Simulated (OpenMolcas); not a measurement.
**Ta²⁺ among point charges: CASSCF and CASPT2 levels and susceptibility**

Aim: the splitting of the states of Ta²⁺ in the field of 8 point charges, its lowest levels with spin-orbit coupling and its magnetic susceptibility.

The numbers are computed with OpenMolcas 26.06 (state-averaged CASSCF and CASPT2, spin-orbit coupling by RASSI with atomic mean-field integrals), except any that are marked as measured or tabulated.

## (1) The atom as given

- Species: Ta²⁺ (tantalum, Z = 73, 71 electrons)
- Basis: ANO-RCC-VDZP [7s6p4d2f1g], 68 functions
- Scalar Hamiltonian: DKH2, point nucleus
- Inactive shells: 1s 2s 2p 3s 3p 3d 4s 4p 4d 4f 5s 5p
- Active space: 3 electrons in 5 orbitals (5d)
- Some configurations of this space: 5d³
- Orbitals: optimised for each spin and parity, averaged over all roots

Outer shells as boxes (Hund's rule):

5d3
```
5d [↑ ][↑ ][↑ ][  ][  ]
```

The ion sits among 8 point charges of -1.2 e arranged as a cube (Oh), 2.04 Å from the ion.

The work runs as a chain of OpenMolcas steps in one folder; each step below is one input file. Labels, J, g values, rates, χT and fits are worked out afterwards by a script from the matrices that RASSI stores. The input lists half of the charges; inversion (Group=XYZ) makes the rest.

## (2) GATEWAY and SEWARD: basis and integrals

a.inp reads:

```
&GATEWAY
Coord
1

Ta 0.0 0.0 0.0
Basis=ANO-RCC-VDZP
Group=XYZ
NoMove
AngMom=0.0 0.0 0.0
AMFI
XField
4 Angstrom 0
1.177795 1.177795 1.177795 -1.200000
1.177795 1.177795 -1.177795 -1.200000
1.177795 -1.177795 1.177795 -1.200000
1.177795 -1.177795 -1.177795 -1.200000
&SEWARD
```

Log:

```text
Basis set label: TA.ANO-RCC...7S6P4D2F1G.

      Electronic valence basis set:
      ------------------
      Associated Effective Charge  73.000000 au
      Associated Actual Charge     73.000000 au
      Nuclear Model: Point charge

      Shell  nPrim  nBasis  Cartesian Spherical Contaminant
         s      24       7        X
         p      21       6        X
         d      15       4                 X
         f      11       2                 X
         g       4       1                 X
                  Relativistic Douglas-Kroll-Hess integrals:
                    - DKH order of Hamiltonian: 2
                    - DKH order of Properties : 0
                  Atomic mean-field integrals
```

## (3) Reference wave functions, quartets of even parity, 10 roots

a.inp reads:

```
&RASSCF
FileOrb=start.orb
Symmetry=1
Spin=4
nActEl=3 0 0
Inactive=15 19
Ras2=5 0
CIRoot=10 10 1
SDav=10
CIMx=300
Iter=120 100
PrWF=0.3
OrbListing=Nothing
MaxOrb=0
>>> COPY $Project.JobIph JOB001
```

start.orb holds the contracted functions of the basis, ordered by shell, or the orbitals of the step before.

Log (excerpt; [...] marks lines left out):

```text
[...]
      Number of active orbitals                  5
[...]
      Spin quantum number                      1.5
[...]
      Active orbitals                            5   0
[...]
      Number of CSFs                            10
      Number of root(s) required                10
[...]
      Convergence after 10 iterations
[...]
      Natural orbitals and occupation numbers for root  1
      sym 1:   0.026615   0.026615   0.973385   0.973385   1.000000
      Natural orbitals and occupation numbers for root  2
      sym 1:   0.973392   0.026608   1.000000   0.026608   0.973392
      Natural orbitals and occupation numbers for root  3
      sym 1:   0.026608   0.026608   0.973392   0.973392   1.000000
::    RASSCF root number  1 Total energy: -15594.24362775
::    RASSCF root number  2 Total energy: -15594.24362775
::    RASSCF root number  3 Total energy: -15594.24362775
[...]
::    RASSCF root number  7 Total energy: -15594.13904841
::    RASSCF root number  8 Total energy: -15594.13904841
::    RASSCF root number  9 Total energy: -15594.13904841
::    RASSCF root number 10 Total energy: -15594.09751299
```

## (4) CASSCF: doublets of even parity, 40 roots

a.inp reads:

```
&RASSCF
FileOrb=start.orb
Symmetry=1
Spin=2
nActEl=3 0 0
Inactive=15 19
Ras2=5 0
CIRoot=40 40 1
SDav=40
CIMx=300
Iter=120 100
PrWF=0.3
OrbListing=Nothing
MaxOrb=0
>>> COPY $Project.JobIph JOB002
```

Log (excerpt; [...] marks lines left out):

```text
[...]
      Number of active orbitals                  5
[...]
      Spin quantum number                      0.5
[...]
      Active orbitals                            5   0
[...]
      Number of CSFs                            40
      Number of root(s) required                40
[...]
      Convergence after  8 iterations
[...]
      Natural orbitals and occupation numbers for root  1
      sym 1:   0.999073   0.007226   0.008379   0.016871   1.968452
      Natural orbitals and occupation numbers for root  2
      sym 1:   1.968452   0.014424   0.013271   0.004779   0.999073
      Natural orbitals and occupation numbers for root  3
      sym 1:   0.998939   0.938187   0.060562   0.006628   0.995683
::    RASSCF root number  1 Total energy: -15594.26546279
::    RASSCF root number  2 Total energy: -15594.26546279
::    RASSCF root number  3 Total energy: -15594.19846799
[...]
::    RASSCF root number 27 Total energy: -15594.09364226
::    RASSCF root number 28 Total energy: -15594.09364226
::    RASSCF root number 29 Total energy: -15594.09364226
::    RASSCF root number 30 Total energy: -15594.07501985
```

## (5) RASSI: spin-orbit coupling between the states

a.inp reads:

```
&RASSI
NrOfJobIphs=2 10 40
1 2 3 4 5 6 7 8 9 10
1 2 3 4 5 6 7 8 9 10 11 12 13 14 15 16 17 18 19 20 21 22 23 24 25 26 27
28 29 30 31 32 33 34 35 36 37 38 39 40
IphNames
JOB001
JOB002
EJob
SpinOrbit
DIPRint=1.0
SOCoupling=1000.0
Subsets=2
Property=9
'ANGMOM' 1 'ANGMOM' 2 'ANGMOM' 3 'MLTPL  1' 1 'MLTPL  1' 2 'MLTPL  1' 3
'AMFI' 1 'AMFI' 2 'AMFI' 3
SOProperty=3
'ANGMOM' 1 'ANGMOM' 2 'ANGMOM' 3
```

Log:

```text
SPIN-FREE ENERGIES:
  (Shifted by EMIN (a.u.) =     -15594.2654627851)

 SF State       Relative EMIN(au)   Rel lowest level(eV)    D:o, cm**(-1)      L_eff

    11             0.0000000000        0.0000000000              0.0000         3.9
    12             0.0000000000        0.0000000000              0.0000         3.9
     3             0.0218350395        0.5941616940           4792.2372         2.9
     1             0.0218350395        0.5941616940           4792.2372         2.9
     2             0.0218350395        0.5941616940           4792.2372         2.9
    13             0.0669947925        1.8230211751          14703.6574         4.5
    14             0.0669947925        1.8230211751          14703.6574         4.5
    15             0.0669947925        1.8230211751          14703.6574         4.5
    16             0.0675951851        1.8393586900          14835.4283         3.7
    17             0.0675951851        1.8393586900          14835.4283         3.7
    18             0.0675951851        1.8393586900          14835.4283         3.7
    19             0.0839346416        2.2839779507          18421.5245         2.7
    20             0.0839346416        2.2839779507          18421.5245         2.7
    21             0.0839346416        2.2839779507          18421.5245         2.7
     4             0.0907600362        2.4697064006          19919.5255         3.0
     5             0.0907600362        2.4697064006          19919.5255         3.0
     6             0.0907600362        2.4697064006          19919.5255         3.0
    22             0.1199144593        3.2630386691          26318.1818         4.0
    23             0.1199144593        3.2630386691          26318.1818         4.0
    24             0.1199144593        3.2630386691          26318.1818         4.0
     7             0.1264143761        3.4399104149          27744.7486         1.3
     8             0.1264143761        3.4399104149          27744.7486         1.3
     9             0.1264143761        3.4399104149          27744.7486         1.3
    25             0.1360560214        3.7022729501          29860.8451         4.0
    26             0.1459196674        3.9706764312          32025.6652         4.4
    27             0.1459196674        3.9706764312          32025.6652         4.4
    28             0.1459196674        3.9706764312          32025.6652         4.4
    29             0.1526128302        4.1528066674          33494.6446         3.8
    30             0.1526128302        4.1528066674          33494.6446         3.8
    31             0.1551222279        4.2210908599          34045.3938         3.0
    32             0.1551222279        4.2210908599          34045.3938         3.0
    33             0.1551222279        4.2210908599          34045.3938         3.0
    10             0.1679497990        4.5701468516          36860.7202         3.0
    34             0.1689668582        4.5978224419          37083.9389         3.9
    35             0.1689668582        4.5978224419          37083.9389         3.9
    36             0.1689668582        4.5978224419          37083.9389         3.9
    37             0.1718205254        4.6754746811          37710.2465         3.3
    38             0.1718205254        4.6754746811          37710.2465         3.3
    39             0.1718205254        4.6754746811          37710.2465         3.3
    40             0.1904429342        5.1822162415          41797.3928         3.0
Eigenvalues of complex Hamiltonian:
   -----------------------------------
  (Shifted by EMIN (a.u.) =     -15594.2654627851)

 SO State       Relative EMIN(au)   Rel lowest level(eV)    D:o, cm**(-1)     J-value

     1            -0.0075057677        0.0000000000              0.0000         3.1
     2            -0.0075057677        0.0000000000              0.0000         3.1
     3            -0.0075057677        0.0000000001              0.0000         2.6
     4            -0.0075057677        0.0000000001              0.0000         2.6
     5             0.0148552655        0.6084747129           4907.6795         2.2
     6             0.0148552655        0.6084747129           4907.6795         2.2
     7             0.0181191122        0.6972885046           5624.0111         2.3
     8             0.0181191122        0.6972885046           5624.0111         2.3
     9             0.0181191122        0.6972885046           5624.0111         2.3
    10             0.0181191122        0.6972885046           5624.0111         2.4
    11             0.0237198436        0.8496921715           6853.2295         2.7
    12             0.0237198436        0.8496921715           6853.2295         2.8
    13             0.0237198436        0.8496921715           6853.2295         2.7
    14             0.0237198436        0.8496921715           6853.2295         3.0
    15             0.0296654943        1.0114815673           8158.1490         3.2
    16             0.0296654943        1.0114815673           8158.1490         3.2
    17             0.0610302595        1.8649603091          15041.9193         3.2
    18             0.0610302595        1.8649603091          15041.9193         3.2
    19             0.0610302596        1.8649603103          15041.9193         2.9
    20             0.0610302596        1.8649603103          15041.9193         2.9
    21             0.0612838883        1.8718618983          15097.5844         3.6
    22             0.0612838883        1.8718618983          15097.5844         3.6
    23             0.0614334553        1.8759318237          15130.4105         2.8
    24             0.0614334553        1.8759318237          15130.4105         2.8
    25             0.0679843170        2.0541898517          16568.1585         3.4
    26             0.0679843170        2.0541898517          16568.1585         3.4
    27             0.0679843170        2.0541898519          16568.1585         3.4
    28             0.0679843170        2.0541898519          16568.1585         3.4
    29             0.0765615650        2.2875886617          18450.6469         2.0
    30             0.0765615650        2.2875886617          18450.6469         2.0
    31             0.0832950027        2.4708148341          19928.4656         2.2
    32             0.0832950027        2.4708148341          19928.4656         2.2
    33             0.0832950026        2.4708148332          19928.4656         2.6
    34             0.0832950026        2.4708148332          19928.4656         2.6
    35             0.0888078399        2.6208267786          21138.3935         2.6
    36             0.0888078399        2.6208267786          21138.3935         2.6
    37             0.0933019455        2.7431176205          22124.7357         3.0
    38             0.0933019455        2.7431176203          22124.7357         2.8
    39             0.0933019455        2.7431176203          22124.7357         2.8
    40             0.0933019455        2.7431176205          22124.7357         3.0
    41             0.0938197138        2.7572068153          22238.3727         3.0
Weights of the five most important spin-orbit-free states for each spin-orbit state.

 SO State  Total energy (au)           Spin-free states, spin, and weights
 -------------------------------------------------------------------------------------------------------
    1        -0.007506      12 0.5  0.5742   11 0.5  0.1993    1 1.5  0.1029    3 1.5  0.0847    2 1.5  0.0111
    2        -0.007506      12 0.5  0.5742   11 0.5  0.1993    1 1.5  0.1029    3 1.5  0.0847    2 1.5  0.0111
    3        -0.007506      11 0.5  0.5742   12 0.5  0.1993    2 1.5  0.1214    3 1.5  0.0478    1 1.5  0.0296
    4        -0.007506      11 0.5  0.5742   12 0.5  0.1993    2 1.5  0.1214    3 1.5  0.0478    1 1.5  0.0296
    5         0.014855       1 1.5  0.3301    2 1.5  0.3301    3 1.5  0.3301    5 1.5  0.0014    4 1.5  0.0014
    6         0.014855       1 1.5  0.3301    2 1.5  0.3301    3 1.5  0.3301    5 1.5  0.0014    4 1.5  0.0014
    7         0.018119       2 1.5  0.3346    1 1.5  0.3267    3 1.5  0.1423   12 0.5  0.1297   11 0.5  0.0377
    8         0.018119       1 1.5  0.3543    2 1.5  0.3057   12 0.5  0.1463    3 1.5  0.1435   11 0.5  0.0211
    9         0.018119       3 1.5  0.3916    2 1.5  0.2359    1 1.5  0.1760   11 0.5  0.1496   12 0.5  0.0178
   10         0.018119       3 1.5  0.3940    1 1.5  0.2144    2 1.5  0.1952   11 0.5  0.1265   12 0.5  0.0409
   11         0.023720       3 1.5  0.4850    2 1.5  0.2618    1 1.5  0.1808   12 0.5  0.0259   15 0.5  0.0115
   12         0.023720       3 1.5  0.3835    2 1.5  0.2974    1 1.5  0.2465   12 0.5  0.0201   11 0.5  0.0097
```

These steps took 9 s in all on 1 thread, shared host.

States without spin-orbit coupling:

```csv
state,degeneracy,E (cm-1),free-ion L (%)
2E,2,0,G (41)
4T1,3,4792,F (91)
2T1,3,14704,H (53)
2T2,3,14835,G (53)
2T1,3,18422,P (58)
4T2,3,19920,F (100)
2T2,3,26318,H (44)
4T1,3,27745,P (91)
2A1,1,29861,G (100)
2T1,3,32026,H (63)
2E,2,33495,H (51)
2T2,3,34045,D (48)
4A2,1,36861,F (100)
2T1,3,37084,F (54)
2T2,3,37710,F (41)
2A2,1,41797,F (100)
2E,2,45170,G (54)
2T1,3,50620,P (28)
2E,2,56779,D (87)
2T2,3,62129,D (68)
```

With spin-orbit coupling:

```csv
E (cm-1),Degeneracy,Label,2S+1,g
0.0,4,Γ8,2,
4908,2,Γ7,4,1.38 1.38 1.38
5624,4,Γ8,4,
6853,4,Γ8,4,
8158,2,Γ6,4,3.86 3.86 3.86
15042,4,Γ8,2,
15098,2,Γ6,2,0.64 0.64 0.64
15130,2,Γ7,2,0.91 0.91 0.91
16568,4,Γ8,2,
18451,2,Γ6,2,0.03 0.03 0.03
19928,4,Γ8,2,
21138,2,Γ7,4,2.97 2.97 2.97
22125,4,Γ8,4,
22238,4,Γ8,4,
22384,2,Γ6,4,2.04 2.04 2.04
27075,4,Γ8,2,
27708,2,Γ7,2,2.03 2.03 2.03
28230,2,Γ6,4,2.71 2.71 2.71
29349,4,Γ8,4,
30385,4,Γ8,4,
31028,2,Γ7,4,2.54 2.54 2.54
31587,2,Γ6,2,2.05 2.05 2.05
33252,2,Γ6,2,2.03 2.03 2.03
33848,4,Γ8,2,
```

Principal g values are given for doublets only; a zero marks a field direction without first-order Zeeman splitting.

Powder χT (cm³ K/mol): 0.28 at 2 K, 0.28 at 5 K, 0.28 at 10 K, 0.28 at 20 K, 0.29 at 50 K, 0.30 at 100 K, 0.31 at 150 K, 0.32 at 200 K, 0.33 at 250 K, 0.34 at 300 K.

A ligand-field fit to the states below 45000 cm-1 gives 10Dq = -16711 cm-1, B = 584 cm-1 and C = 2404 cm-1 (C/B = 4.11), with a deviation of 231 cm-1.

Orbitals of the lowest block (energies include the constant potential of the surroundings):

```csv
shell,space,energy (hartree),mean occupation,⟨r²⟩ (bohr²)
1s,inactive,-2484.0113,2.000,0.000446
2s,inactive,-430.6300,2.000,0.00729
2p,inactive,-378.5360,6.000,0.00601
3s,inactive,-99.4708,2.000,0.0477
3p,inactive,-83.5881,6.000,0.0483
3d,inactive,-64.3264,10.000,0.0404
4s,inactive,-19.9659,2.000,0.238
4p,inactive,-14.6316,6.000,0.270
4d,inactive,-7.5332,10.000,0.318
4f,inactive,0.3610,14.000,0.493
5s,inactive,-1.3376,2.000,1.41
5p,inactive,0.0793,6.000,1.90
5d,RAS2,,3.000,5.70
```

(Part 1 of 2 ends here.)
